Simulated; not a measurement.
# TaN: an axial (c/a) deformation path

Aim: for TaN, follow an axial (c/a) deformation at fixed volume.

Method: DFT r2SCAN, scalar-relativistic, plane waves, PAW.

## (1) The system as given

Symmetry: P6/mmm, No. 191, hexagonal system. The conventional cell has a = 5.239 Å, b = 5.239 Å, c = 2.905 Å, α = 90.00°, β = 90.00°, γ = 120.00°. Ta (site symmetry 6/mmm) is surrounded by 6 N at 2.62 Å and 2 Ta at 2.90 Å. Ta (site symmetry -6m2) is surrounded by 6 N at 2.10 Å. N (site symmetry mmm) has 6 Ta at 2.10 to 2.62 Å as nearest neighbours.

Coordinates:

```
CELL_PARAMETERS angstrom
5.23928 0.00000 0.00000
-2.61964 4.53735 0.00000
0.00000 0.00000 2.90478
ATOMIC_POSITIONS crystal
Ta 0.00000 0.00000 0.00000
Ta 0.33333 0.66667 0.50000
Ta 0.66667 0.33333 0.50000
N 0.50000 0.00000 0.00000
N 0.50000 0.50000 0.00000
N 0.00000 0.50000 0.00000
```

It is the result of an earlier relaxation at this level (volume 11.51 Å³/atom; gap on the mesh: none (metal)).

## (2) Zero of the scan

Contents of input.yaml:

```yaml
crystal:
  lattice:
    - [5.2392842517, 0.0, 0.0]
    - [-2.6196421259, 4.5373532597, 0.0]
    - [0.0, 0.0, 2.9047770792]
  atoms:
    - { symbol: Ta, position: [0.0, 0.0, 0.0] }
    - { symbol: Ta, position: [0.3333333333, 0.6666666667, 0.5] }
    - { symbol: Ta, position: [0.6666666667, 0.3333333333, 0.5] }
    - { symbol: "N", position: [0.5, 0.0, 0.0] }
    - { symbol: "N", position: [0.5, 0.5, 0.0] }
    - { symbol: "N", position: [0.0, 0.5, 0.0] }
basis:
  ecutwfc: 500
kpoints:
  mp_grid: { grid: [12, 12, 18] }
hamiltonian:
  xc: r2scan
scf:
  occupations: { method: gaussian, width: 0.15 }
output:
  forces: true
  stress: true
  eigenvalues: true
  write_density: true
  write_potential: true
  elf: true
  volumetric_format: npy
```

Command:

```bash
$ dft run input.yaml --threads 1 --pin off --max-ram 2560MiB --backend cpu --events-out ev --progress --plain --runs-dir out
```

Output, shortened:

```text
Warning: RAYON_NUM_THREADS=1 ignored (pool sized by the plan → 1); use --threads N
[...]
Pseudopotentials: kind: paw
Pseudopotential: Ta, paw, valence charge 13, recommended cutoff 500 eV (meta_gga), Ta.paw
Pseudopotential: N, paw, valence charge 5, recommended cutoff 500 eV (meta_gga), N.paw
Functional definition: r2SCAN
[...]
Crystal: 6 atoms, lattice volume = 69.054 Å³
Basis set: ecut = 500 eV, 1763 PW (Γ), exchange–correlation on 160×160×96 points (64 copies of the dense FFT grid, shifted against one another)
Bands: 33, of which v1, the nominal top of the filled ones, is band 27 counted from 1 (26 counted from 0)
Symmetry: 24 space group operations
Space group: P6/mmm (ITA 191), of the structure as read, at distance tolerance 4.1e-5 Å
k-points: 190 of 2592
[...]
SCF iter   1: F=—  HF=-30992.493087 eV  |F-HF|=—  |Δ(HF+E_count)|=         —  Δρ=1.37e-2  dr2=1.69e-1  dr2_τ=4.60e-1  ethr=1.77e-3  ⟨swp⟩=5.1  Hψ=25464  notcnv=0
[...]
SCF iter   7: F=-30992.677097 eV  HF=-30992.677097 eV  |F-HF|=1.79e-8  |Δ(HF+E_count)|=   1.28e-7  Δρ=8.88e-6  dr2=3.89e-8  dr2_τ=5.26e-9  ethr=1.85e-10  ⟨swp⟩=13.5  Hψ=49474  notcnv=0
[...]
SCF converged after 7 iterations
Free energy (F): -30992.677097 eV
[...]
E sigma→0 (E₀):  -30992.673292 eV
Entropy (-TS):   -0.007609 eV (-1.268 meV/atom)
Fermi energy:    19.251052 eV
[...]
--- Forces (eV/Å), atoms counted from 1 ---
  atom   1  Ta     0.00000000     0.00000000     0.00000000
  atom   2  Ta    -0.00000000     0.00000000     0.00000000
  atom   3  Ta     0.00000000    -0.00000000     0.00000000
  atom   4  N      0.00000000    -0.00000000     0.00000000
  atom   5  N      0.00000000     0.00000000     0.00000000
  atom   6  N      0.00000000     0.00000000     0.00000000
[...]
--- Stress (GPa, compression-positive) ---
       -0.120129       0.000000       0.000000
        0.000000      -0.120129       0.000000
        0.000000       0.000000       0.251833
  P = ⅓ Tr σ = 0.0039 GPa (0.039 kbar)
--- Band table (eV; the first three rows and the last of 190) ---
[...]
```

Wall time 64 s (1 thread of Arm Neoverse V2, shared host); peak memory 0.77 GiB.

Density in a lattice plane of the grid's cell (edges 5.24 and 5.24 Å, at 0.000 of the third edge), which holds Ta and N.

Values in e/Å³, 12 rows by 12 columns:
```
4.28 2.05 0.31 0.27 0.88 2.69 2.72 0.95 0.27 0.29 1.97 4.29
1.21 0.31 0.17 0.27 0.66 1.08 0.70 0.28 0.17 0.28 1.10 1.97
0.26 0.27 0.27 0.27 0.37 0.37 0.28 0.27 0.27 0.24 0.28 0.29
0.59 0.88 0.66 0.37 0.29 0.37 0.66 0.88 0.59 0.27 0.17 0.27
2.48 2.69 1.08 0.37 0.37 1.12 2.66 2.46 0.88 0.27 0.28 0.95
3.47 2.72 0.70 0.28 0.66 2.66 3.58 2.66 0.66 0.28 0.70 2.72
2.48 0.95 0.28 0.27 0.88 2.46 2.66 1.12 0.37 0.37 1.08 2.69
0.59 0.27 0.17 0.27 0.59 0.88 0.66 0.37 0.29 0.37 0.66 0.88
0.26 0.29 0.28 0.24 0.27 0.27 0.28 0.37 0.37 0.27 0.27 0.27
1.21 1.97 1.10 0.28 0.17 0.28 0.70 1.08 0.66 0.27 0.17 0.31
4.28 4.29 1.97 0.29 0.27 0.95 2.72 2.69 0.88 0.27 0.31 2.05
2.99 4.28 1.21 0.26 0.59 2.48 3.47 2.48 0.59 0.26 1.21 4.28
```
Columns run along the first of these edges and rows up along the second, over one cell in 12 and 12 even steps from the bottom left corner. Atoms in the plane (fractional): Ta at (0.00, 0.00), N at (0.50, 0.00), N at (0.50, 0.50), N at (0.00, 0.50).

ELF in the same plane.

Ten even steps from ' ' (0.00) to '@' (0.83):
```
--**%%**::..--##@@@@##====##@@%%**::..--##%%**--
%%%%**::....==##@@@@@@%%@@@@%%**--....--##%%%%##
##==..  ....--**%%@@@@@@@@##==::..  ..--**%%%%%%
::..........::==**####**==::............--====--
::--====--::..::--==--::::::--====--............
**######**==::::::::::--==**######++--......::--
%%@@@@@@%%**--::::::++##%%@@@@@@%%##==....::++##
%%##%%@@@@##--::::++%%@@@@%%%%@@@@##--..::++%%@@
----##@@@@**::::++%%@@%%==--**@@@@**::::++%%@@##
  --%%@@##--::--%%@@%%--..--%%@@%%--::--##@@%%--
--##@@%%++::::**@@@@**--==%%@@%%++::::**@@@@##--
%%@@%%++::..--##@@@@%%%%@@@@%%++::::--##@@@@%%##
%%##++::....==##%%@@@@@@%%##++::::::--**%%@@@@@@
**--::......--++######**==--::::::::::==**######
::............--====--::::::--==--::..::--====--
::--====--............::==**####**==::..........
##%%%%%%**--..  ..::==##@@@@@@@@%%**--....  ..==
%%##%%%%##--....--**%%@@@@%%@@@@@@##==....::**%%
----**%%##--..::**%%@@##====##@@@@##--..::**%%**
  ::##%%++..::++%%@@##::  ::##@@%%++::..++%%##::
```
Columns run along the first of these edges and rows up along the second, over one cell in 24 and 20 even steps from the bottom left corner. Atoms in the plane (fractional): Ta at (0.00, 0.00), N at (0.50, 0.00), N at (0.50, 0.50), N at (0.00, 0.50).

Both are smooth fields of the valence electrons: close to the nuclei they are not physical.

Maxima of ELF outside the ion cores: 0.83 in the shell around N, 0.7 Å from N; 0.58 between the atoms, 1.7 Å from Ta.

The reference gives a free energy of -30992.6771 eV, pressure 0.00 GPa, largest force 0.000 eV/Å and gap on the mesh none (metal).

## (3) The scan: an axial (c/a) deformation path

At fixed volume and fractional coordinates, lengths along (0.000, 0.000, 1.000) are scaled against those across it; ρ is that ratio over its starting value.

## (4) Point ρ = 0.850

Changes to input.yaml since step 2:

```diff
@@ -2,5 +2,5 @@
   lattice:
-    - [5.2392842517, 0.0, 0.0]
-    - [-2.6196421259, 4.5373532597, 0.0]
-    - [0.0, 0.0, 2.9047770792]
+    - [5.530940494, 0.0, 0.0]
+    - [-2.765470247, 4.7899349746, 0.0]
+    - [0.0, 0.0, 2.6065061831]
   atoms:
@@ -24,5 +24 @@
   eigenvalues: true
-  write_density: true
-  write_potential: true
-  elf: true
-  volumetric_format: npy
```

Command:

```bash
$ dft run input.yaml --threads 1 --pin off --max-ram 2560MiB --backend cpu --events-out ev --progress --plain --runs-dir out
```

Output, shortened:

```text
Warning: RAYON_NUM_THREADS=1 ignored (pool sized by the plan → 1); use --threads N
[...]
[... 4 set-up lines as earlier in the session ...]
[...]
Crystal: 6 atoms, lattice volume = 69.054 Å³
Basis set: ecut = 500 eV, 1731 PW (Γ), exchange–correlation on 180×180×80 points (64 copies of the dense FFT grid, shifted against one another)
Bands: 33, of which v1, the nominal top of the filled ones, is band 27 counted from 1 (26 counted from 0)
[... 2 set-up lines as earlier in the session ...]
k-points: 190 of 2592
[...]
SCF iter   1: F=—  HF=-30990.424437 eV  |F-HF|=—  |Δ(HF+E_count)|=         —  Δρ=1.35e-2  dr2=1.22e-1  dr2_τ=5.21e-1  ethr=1.77e-3  ⟨swp⟩=5.3  Hψ=25981  notcnv=0
[...]
SCF iter   8: F=-30990.648243 eV  HF=-30990.648243 eV  |F-HF|=3.82e-9  |Δ(HF+E_count)|=   5.52e-8  Δρ=3.34e-6  dr2=1.18e-8  dr2_τ=6.43e-10  ethr=1.85e-10  ⟨swp⟩=9.7  Hψ=26757  notcnv=0
[...]
SCF converged after 8 iterations
Free energy (F): -30990.648243 eV
[...]
E sigma→0 (E₀):  -30990.642447 eV
Entropy (-TS):   -0.011593 eV (-1.932 meV/atom)
Fermi energy:    19.186659 eV
[...]
--- Forces (eV/Å), atoms counted from 1 ---
  atom   1  Ta    -0.00000000     0.00000000     0.00000000
  atom   2  Ta     0.00000000    -0.00000000     0.00000000
  atom   3  Ta    -0.00000000     0.00000000     0.00000000
  atom   4  N     -0.00000000     0.00000000     0.00000000
  atom   5  N      0.00000000     0.00000000     0.00000000
  atom   6  N      0.00000000    -0.00000000     0.00000000
[...]
--- Stress (GPa, compression-positive) ---
      -10.756622      -0.000000       0.000000
        0.000000     -10.756622       0.000000
        0.000000       0.000000      78.973838
  P = ⅓ Tr σ = 19.1535 GPa (191.535 kbar)
--- Band table (eV; the first three rows and the last of 190) ---
[...]
```

It took 49 s on 1 thread of Arm Neoverse V2, shared host; peak memory 0.8 GiB.

## (5) Changed: mixing.algorithm broyden, mixing.beta 0.1

Changes to input.yaml since step 4:

```diff
@@ -20,5 +20,6 @@
   occupations: { method: gaussian, width: 0.15 }
+  mixing: { algorithm: broyden, beta: 0.1 }
 output:
   forces: true
+  eigenvalues: true
   stress: true
-  eigenvalues: true
```

Command:

```bash
$ dft run input.yaml --threads 1 --pin off --max-ram 2560MiB --backend cpu --events-out ev --progress --plain --runs-dir out
```

Output, shortened:

```text
Warning: RAYON_NUM_THREADS=1 ignored (pool sized by the plan → 1); use --threads N
[...]
[... 4 set-up lines as earlier in the session ...]
[...]
Crystal: 6 atoms, lattice volume = 69.054 Å³
Basis set: ecut = 500 eV, 1731 PW (Γ), exchange–correlation on 180×180×80 points (64 copies of the dense FFT grid, shifted against one another)
Bands: 33, of which v1, the nominal top of the filled ones, is band 27 counted from 1 (26 counted from 0)
[... 2 set-up lines as earlier in the session ...]
k-points: 190 of 2592
[...]
SCF converged after 14 iterations
Stability not checked: this state was not tested for a lower state beside it, because the mixer in use, unlike msr1, does not test its closes by its own steps (another_mixer; see scf.mixing.algorithm and scf.lower_state_search)
Free energy (F): -30990.648243 eV
[...]
E sigma→0 (E₀):  -30990.642446 eV
Entropy (-TS):   -0.011594 eV (-1.932 meV/atom)
Fermi energy:    19.186641 eV
[...]
--- Forces (eV/Å), atoms counted from 1 ---
  atom   1  Ta    -0.00000000    -0.00000000     0.00000000
  atom   2  Ta     0.00000000    -0.00000000     0.00000000
  atom   3  Ta    -0.00000000     0.00000000     0.00000000
  atom   4  N      0.00000000     0.00000000     0.00000000
  atom   5  N      0.00000000     0.00000000     0.00000000
  atom   6  N      0.00000000     0.00000000     0.00000000
[...]
--- Stress (GPa, compression-positive) ---
      -10.756138       0.000000       0.000000
        0.000000     -10.756138       0.000000
        0.000000       0.000000      78.974423
  P = ⅓ Tr σ = 19.1540 GPa (191.540 kbar)
--- Band table (eV; the first three rows and the last of 190) ---
[...]
```

It took 64 s on 1 thread of Arm Neoverse V2, shared host; peak memory 0.8 GiB.

| run | ending | energy change | pressure (GPa) | gap (eV) | force (eV/Å) | cycles | time |
| --- | --- | --- | --- | --- | --- | --- | --- |
| step 4 | converged | 0 | 19.2 | 0.00 | 0.00 | 8 | 49 s |
| variant | converged | 0.0 meV/atom | 19.2 | 0.00 | 0.00 | 14 | 64 s |

The changed mixing doesn't alter the result here (within 0.5 meV/atom). Cost: 14 SCF cycles against 8.

## (6) ρ = 1.200

Changes to input.yaml since step 4:

```diff
@@ -2,5 +2,5 @@
   lattice:
-    - [5.530940494, 0.0, 0.0]
-    - [-2.765470247, 4.7899349746, 0.0]
-    - [0.0, 0.0, 2.6065061831]
+    - [4.9303552464, 0.0, 0.0]
+    - [-2.4651776232, 4.2698128931, 0.0]
+    - [0.0, 0.0, 3.2801998649]
   atoms:
```

Command:

```bash
$ dft run input.yaml --threads 1 --pin off --max-ram 2560MiB --backend cpu --events-out ev --progress --plain --runs-dir out
```

Output, shortened:

```text
Warning: RAYON_NUM_THREADS=1 ignored (pool sized by the plan → 1); use --threads N
[...]
[... 4 set-up lines as earlier in the session ...]
[...]
Crystal: 6 atoms, lattice volume = 69.054 Å³
Basis set: ecut = 500 eV, 1721 PW (Γ), exchange–correlation on 144×144×96 points (64 copies of the dense FFT grid, shifted against one another)
Bands: 33, of which v1, the nominal top of the filled ones, is band 27 counted from 1 (26 counted from 0)
[... 2 set-up lines as earlier in the session ...]
k-points: 190 of 2592
[...]
SCF iter   1: F=—  HF=-30990.907615 eV  |F-HF|=—  |Δ(HF+E_count)|=         —  Δρ=2.44e-2  dr2=6.55e-1  dr2_τ=5.01e-1  ethr=1.77e-3  ⟨swp⟩=5.2  Hψ=25602  notcnv=0
[...]
SCF iter   8: F=-30990.985530 eV  HF=-30990.985530 eV  |F-HF|=1.35e-10  |Δ(HF+E_count)|=   1.35e-7  Δρ=2.99e-6  dr2=5.29e-9  dr2_τ=4.79e-10  ethr=1.85e-10  ⟨swp⟩=8.1  Hψ=29191  notcnv=0
[...]
SCF converged after 8 iterations
Free energy (F): -30990.985530 eV
[...]
E sigma→0 (E₀):  -30990.974548 eV
Entropy (-TS):   -0.021964 eV (-3.661 meV/atom)
Fermi energy:    19.157593 eV
[...]
--- Forces (eV/Å), atoms counted from 1 ---
  atom   1  Ta     0.00000000    -0.00000000     0.00000000
  atom   2  Ta     0.00000000    -0.00000000     0.00000000
  atom   3  Ta     0.00000000     0.00000000    -0.00000000
  atom   4  N      0.00000000     0.00000000    -0.00000000
  atom   5  N      0.00000000     0.00000000     0.00000000
  atom   6  N      0.00000000     0.00000000     0.00000000
[...]
--- Stress (GPa, compression-positive) ---
       10.098326      -0.000000       0.000000
       -0.000000      10.098326       0.000000
        0.000000       0.000000     -49.143769
  P = ⅓ Tr σ = -9.6490 GPa (-96.490 kbar)
--- Band table (eV; the first three rows and the last of 190) ---
[...]
```

It took 47 s on 1 thread of Arm Neoverse V2, shared host; peak memory 0.74 GiB.

## (7) ρ = 0.920

Changes to input.yaml since step 6:

```diff
@@ -2,5 +2,5 @@
   lattice:
-    - [4.9303552464, 0.0, 0.0]
-    - [-2.4651776232, 4.2698128931, 0.0]
-    - [0.0, 0.0, 3.2801998649]
+    - [5.3869467863, 0.0, 0.0]
+    - [-2.6934733932, 4.6652327657, 0.0]
+    - [0.0, 0.0, 2.74771295]
   atoms:
```

Command:

```bash
$ dft run input.yaml --threads 1 --pin off --max-ram 2560MiB --backend cpu --events-out ev --progress --plain --runs-dir out
```

Output, shortened:

```text
[...]
SCF converged after 8 iterations
Free energy (F): -30992.161871 eV
[...]
E sigma→0 (E₀):  -30992.157908 eV
Entropy (-TS):   -0.007925 eV (-1.321 meV/atom)
Fermi energy:    19.180011 eV
[...]
--- Forces (eV/Å), atoms counted from 1 ---
  atom   1  Ta     0.00000000     0.00000000     0.00000000
  atom   2  Ta    -0.00000000    -0.00000000     0.00000000
  atom   3  Ta     0.00000000     0.00000000     0.00000000
  atom   4  N      0.00000000     0.00000000     0.00000000
  atom   5  N      0.00000000     0.00000000     0.00000000
  atom   6  N      0.00000000     0.00000000     0.00000000
[...]
--- Stress (GPa, compression-positive) ---
       -6.121705       0.000000       0.000000
        0.000000      -6.121705       0.000000
        0.000000       0.000000      37.677659
  P = ⅓ Tr σ = 8.4781 GPa (84.781 kbar)
--- Band table (eV; the first three rows and the last of 190) ---
[...]
```

Run time: 51 s. Hardware: 1 thread of Arm Neoverse V2, shared host; peak memory 0.78 GiB.

## (8) The same system, input altered

Changes to input.yaml since step 7:

```diff
@@ -19,6 +19,7 @@
 scf:
-  occupations: { method: gaussian, width: 0.15 }
+  occupations: { method: methfessel_paxton, width: 5.0 }
+  max_iter: 60
 output:
   forces: true
+  eigenvalues: true
   stress: true
-  eigenvalues: true
```

Command:

```bash
$ dft run input.yaml --threads 1 --pin off --max-ram 2560MiB --backend cpu --events-out ev --progress --plain --runs-dir out
```

Output, shortened:

```text
Warning: RAYON_NUM_THREADS=1 ignored (pool sized by the plan → 1); use --threads N
band count auto-derived: 61 (N_el = 54.0; filled up to band 27; 33 by the electrons, moments and atoms)
[...]
[... 4 set-up lines as earlier in the session ...]
[...]
Crystal: 6 atoms, lattice volume = 69.054 Å³
Basis set: ecut = 500 eV, 1691 PW (Γ), exchange–correlation on 160×160×96 points (64 copies of the dense FFT grid, shifted against one another)
Bands: 61, of which v1, the nominal top of the filled ones, is band 27 counted from 1 (26 counted from 0)
[... 2 set-up lines as earlier in the session ...]
k-points: 190 of 2592
[...]
Stability not checked: this state was not tested for a lower state beside it, because cold or Methfessel-Paxton smearing, or corrected tetrahedra, fill the levels in a way that the test cannot read (fill_not_monotonic; see scf.lower_state_search)
Free energy (F): -30990.327457 eV
[...]
E sigma→0 (E₀):  -30990.733006 eV
Entropy (-TS):   1.622199 eV (270.367 meV/atom)
Fermi energy:    18.908923 eV
[...]
--- Forces (eV/Å), atoms counted from 1 ---
  atom   1  Ta     0.00000000     0.00000000     0.00000000
  atom   2  Ta    -0.00000000    -0.00000000     0.00000000
  atom   3  Ta     0.00000000     0.00000000     0.00000000
  atom   4  N      0.00000000     0.00000000     0.00000000
  atom   5  N      0.00000000     0.00000000     0.00000000
  atom   6  N      0.00000000     0.00000000     0.00000000
[...]
--- Stress (GPa, compression-positive) ---
       -1.346430       0.000000       0.000000
       -0.000000      -1.346430       0.000000
        0.000000       0.000000      36.797051
  P = ⅓ Tr σ = 11.3681 GPa (113.681 kbar)
--- Band table (eV; the first three rows and the last of 190) ---
[...]
```

Run time: 95 s. Hardware: 1 thread of Arm Neoverse V2, shared host; peak memory 1 GiB.

## (9) Checking the result

The program finished normally. That alone doesn't make the input a sound one.

Look at the input: scf.occupations.method is methfessel_paxton; scf.occupations.width is 5.0. Occupations are smeared over electronvolts, wider than many features of the bands.

To undo it: set scf.occupations.method to gaussian and scf.occupations.width to 0.15.

| run | ending | energy change | pressure (GPa) | gap (eV) | force (eV/Å) | cycles | time |
| --- | --- | --- | --- | --- | --- | --- | --- |
| step 7 | converged | 0 | 8.5 | 0.00 | 0.00 | 8 | 51 s |
| altered | converged | +237.5 meV/atom (σ→0) | 11.4 | 0.00 | 0.00 | 8 | 95 s |

Changing the smearing moves the energy by +237.5 meV/atom (σ→0 values), and the pressure goes from 8.5 to 11.4 GPa. Cost: 95 s against 51 s.

## (10) At ρ = 1.100

Changes to input.yaml since step 7:

```diff
@@ -2,5 +2,5 @@
   lattice:
-    - [5.3869467863, 0.0, 0.0]
-    - [-2.6934733932, 4.6652327657, 0.0]
-    - [0.0, 0.0, 2.74771295]
+    - [5.0754481979, 0.0, 0.0]
+    - [-2.537724099, 4.395467075, 0.0]
+    - [0.0, 0.0, 3.0953369529]
   atoms:
```

Command:

```bash
$ dft run input.yaml --threads 1 --pin off --max-ram 2560MiB --backend cpu --events-out ev --progress --plain --runs-dir out
```

Output, shortened:

```text
Warning: RAYON_NUM_THREADS=1 ignored (pool sized by the plan → 1); use --threads N
[...]
[... 4 set-up lines as earlier in the session ...]
[...]
Crystal: 6 atoms, lattice volume = 69.054 Å³
Basis set: ecut = 500 eV, 1763 PW (Γ), exchange–correlation on 160×160×96 points (64 copies of the dense FFT grid, shifted against one another)
Bands: 33, of which v1, the nominal top of the filled ones, is band 27 counted from 1 (26 counted from 0)
[... 2 set-up lines as earlier in the session ...]
k-points: 190 of 2592
[...]
SCF iter   1: F=—  HF=-30992.023032 eV  |F-HF|=—  |Δ(HF+E_count)|=         —  Δρ=1.83e-2  dr2=3.61e-1  dr2_τ=4.67e-1  ethr=1.77e-3  ⟨swp⟩=5.1  Hψ=25488  notcnv=0
[...]
SCF iter   8: F=-30992.165025 eV  HF=-30992.165025 eV  |F-HF|=4.73e-10  |Δ(HF+E_count)|=   6.98e-8  Δρ=2.05e-6  dr2=3.11e-9  dr2_τ=3.44e-10  ethr=1.85e-10  ⟨swp⟩=10.2  Hψ=28084  notcnv=0
[...]
SCF converged after 8 iterations
Free energy (F): -30992.165025 eV
[...]
E sigma→0 (E₀):  -30992.157591 eV
Entropy (-TS):   -0.014869 eV (-2.478 meV/atom)
Fermi energy:    19.241487 eV
[...]
--- Forces (eV/Å), atoms counted from 1 ---
  atom   1  Ta     0.00000000     0.00000000     0.00000000
  atom   2  Ta    -0.00000000     0.00000000     0.00000000
  atom   3  Ta     0.00000000    -0.00000000     0.00000000
  atom   4  N     -0.00000000     0.00000000     0.00000000
  atom   5  N      0.00000000     0.00000000     0.00000000
  atom   6  N      0.00000000     0.00000000     0.00000000
[...]
--- Stress (GPa, compression-positive) ---
        5.191472       0.000000       0.000000
       -0.000000       5.191472       0.000000
        0.000000       0.000000     -29.484312
  P = ⅓ Tr σ = -6.3671 GPa (-63.671 kbar)
--- Band table (eV; the first three rows and the last of 190) ---
[...]
```

Run time: 51 s. Hardware: 1 thread of Arm Neoverse V2, shared host; peak memory 0.78 GiB.

(Part 1 of 2 ends here.)
